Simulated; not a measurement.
# K2Se5: one candidate structure

Aim: relax K2Se5 from this start, structure listed in a database for this formula (P2_12_12_1, No. 19), and see where it ends.

Method: DFT PBE, scalar-relativistic, plane waves, PAW.

## Step 1: The structure to begin with

The structure is orthorhombic, space group P2_12_12_1 (No. 19). The conventional cell has a = 6.757 Å, b = 7.016 Å, c = 17.987 Å, α = 90.00°, β = 90.00°, γ = 90.00°. K (site symmetry 1) is surrounded by 9 Se at 3.45 to 3.75 Å. Around K (site symmetry 1) lie 10 Se at 3.33 to 3.69 Å. Se (site symmetry 1) has 2 Se at 2.38 Å as nearest neighbours. Se (site symmetry 1) is surrounded by 2 Se at 2.36 to 2.38 Å. Around Se (site symmetry 1) lie 2 Se at 2.36 to 3.36 Å and 4 K at 3.33 to 3.53 Å. Around Se (site symmetry 1) lie 2 Se at 2.34 to 2.38 Å. Around Se (site symmetry 1) lie 1 Se at 2.34 Å.

As a file:

```cif
data_structure
_symmetry_space_group_name_H-M 'P2_12_12_1'
_symmetry_Int_Tables_number 19
_cell_length_a 6.7569
_cell_length_b 7.0158
_cell_length_c 17.9865
_cell_angle_alpha 90.000
_cell_angle_beta 90.000
_cell_angle_gamma 90.000
_cell_volume 852.66
loop_
_atom_site_label
_atom_site_type_symbol
_atom_site_symmetry_multiplicity
_atom_site_Wyckoff_symbol
_atom_site_fract_x
_atom_site_fract_y
_atom_site_fract_z
_atom_site_occupancy
K1 K 4 a 0.87304 0.08603 0.50624 1
K2 K 4 a 0.08573 0.76115 0.33752 1
Se1 Se 4 a 0.46634 0.62734 0.20517 1
Se2 Se 4 a 0.26056 0.86490 0.15046 1
Se3 Se 4 a 0.93034 0.75881 0.16212 1
Se4 Se 4 a 0.07230 0.64164 0.62631 1
Se5 Se 4 a 0.89691 0.57952 0.51674 1
```

## Step 2: Quick check of gap, pressure and forces

File input.yaml:

```yaml
crystal:
  lattice:
    - [6.7568933, 0.0, 0.0]
    - [0.0, 7.01584933, 0.0]
    - [0.0, 0.0, 17.98654916]
  atoms:
    - { symbol: K, position: [0.87304272, 0.0860287, 0.50624247] }
    - { symbol: K, position: [0.37304272, 0.4139713, 0.49375753] }
    - { symbol: K, position: [0.12695728, 0.5860287, 0.99375753] }
    - { symbol: K, position: [0.62695728, 0.9139713, 0.00624247] }
    - { symbol: K, position: [0.08573371, 0.76115139, 0.33752288] }
    - { symbol: K, position: [0.58573371, 0.73884861, 0.66247712] }
    - { symbol: K, position: [0.91426629, 0.26115139, 0.16247712] }
    - { symbol: K, position: [0.41426629, 0.23884861, 0.83752288] }
    - { symbol: Se, position: [0.46633803, 0.62734432, 0.20517126] }
    - { symbol: Se, position: [0.96633803, 0.87265568, 0.79482874] }
    - { symbol: Se, position: [0.53366197, 0.12734432, 0.29482874] }
    - { symbol: Se, position: [0.03366197, 0.37265568, 0.70517126] }
    - { symbol: Se, position: [0.26055668, 0.86490403, 0.15045866] }
    - { symbol: Se, position: [0.76055668, 0.63509597, 0.84954134] }
    - { symbol: Se, position: [0.73944332, 0.36490403, 0.34954134] }
    - { symbol: Se, position: [0.23944332, 0.13509597, 0.65045866] }
    - { symbol: Se, position: [0.9303351, 0.75880767, 0.16212426] }
    - { symbol: Se, position: [0.4303351, 0.74119233, 0.83787574] }
    - { symbol: Se, position: [0.0696649, 0.25880767, 0.33787574] }
    - { symbol: Se, position: [0.5696649, 0.24119233, 0.66212426] }
    - { symbol: Se, position: [0.07230063, 0.64164482, 0.62630931] }
    - { symbol: Se, position: [0.57230063, 0.85835518, 0.37369069] }
    - { symbol: Se, position: [0.92769937, 0.14164482, 0.87369069] }
    - { symbol: Se, position: [0.42769937, 0.35835518, 0.12630931] }
    - { symbol: Se, position: [0.89690806, 0.57952132, 0.51674296] }
    - { symbol: Se, position: [0.39690806, 0.92047868, 0.48325704] }
    - { symbol: Se, position: [0.10309194, 0.07952132, 0.98325704] }
    - { symbol: Se, position: [0.60309194, 0.42047868, 0.01674296] }
basis:
  ecutwfc: 420
kpoints:
  mp_grid: { grid: [4, 4, 1] }
hamiltonian:
  xc: pbe
scf:
  occupations: { method: gaussian, width: 0.1 }
  lower_state_search: "off"
output:
  forces: true
  stress: true
  eigenvalues: true
```

Launch:

```bash
> dft run input.yaml --threads 4 --pin off --max-ram 10240MiB --backend cpu --events-out ev --progress --plain --runs-dir out
```

Standard output, shortened:

```text
Warning: RAYON_NUM_THREADS=4 ignored (pool sized by the plan → 4); use --threads N
[...]
Pseudopotentials: kind: paw
Pseudopotential: K, paw, valence charge 9, recommended cutoff 420 eV (normal), K.paw
Pseudopotential: Se, paw, valence charge 16, recommended cutoff 420 eV (normal), Se.paw
Functional definition: PBE
[...]
Crystal: 28 atoms, lattice volume = 852.659 Å³
Basis set: ecut = 420 eV, 16653 PW (Γ), exchange–correlation on 96×96×250 points (8 copies of the dense FFT grid, shifted against one another)
Bands: 236, of which v1, the nominal top of the filled ones, is band 196 counted from 1 (195 counted from 0)
Symmetry: 4 space group operations
Space group: P212121 (ITA 19), of the structure as read, at distance tolerance 9.5e-5 Å
[...]
E sigma→0 (E₀):  -121699.978282 eV
Fermi energy:    5.867342 eV
[...]
--- Forces (eV/Å), atoms counted from 1 ---
  atom   1  K      0.00085788    -0.00009142     0.00702660
  atom   2  K      0.00085788     0.00009142    -0.00702660
  atom   3  K     -0.00085788    -0.00009142    -0.00702660
  atom   4  K     -0.00085788     0.00009142     0.00702660
  atom   5  K      0.01070357     0.00178137     0.00901065
  atom   6  K      0.01070357    -0.00178137    -0.00901065
  atom   7  K     -0.01070357     0.00178137    -0.00901065
  atom   8  K     -0.01070357    -0.00178137     0.00901065
[...]
--- Stress (GPa, compression-positive) ---
        1.187893       0.000000       0.000000
        0.000000       1.112152       0.000000
        0.000000       0.000000       1.131130
  P = ⅓ Tr σ = 1.1437 GPa (11.437 kbar)
--- Band table (eV; the first three rows and the last of 9) ---
[...]
```

Run time: 28 s. Hardware: 4 threads of Intel Xeon 6975P-C (Granite Rapids), shared host; peak memory 4 GiB.

Read-out: pressure 1.1 GPa, largest force 0.35 eV/Å, gap on this mesh 0.84 eV. The gap decides the next run's mesh: 4×4×2 points and a smearing of 0.02 eV.

(Continued in part 2 of 4.)
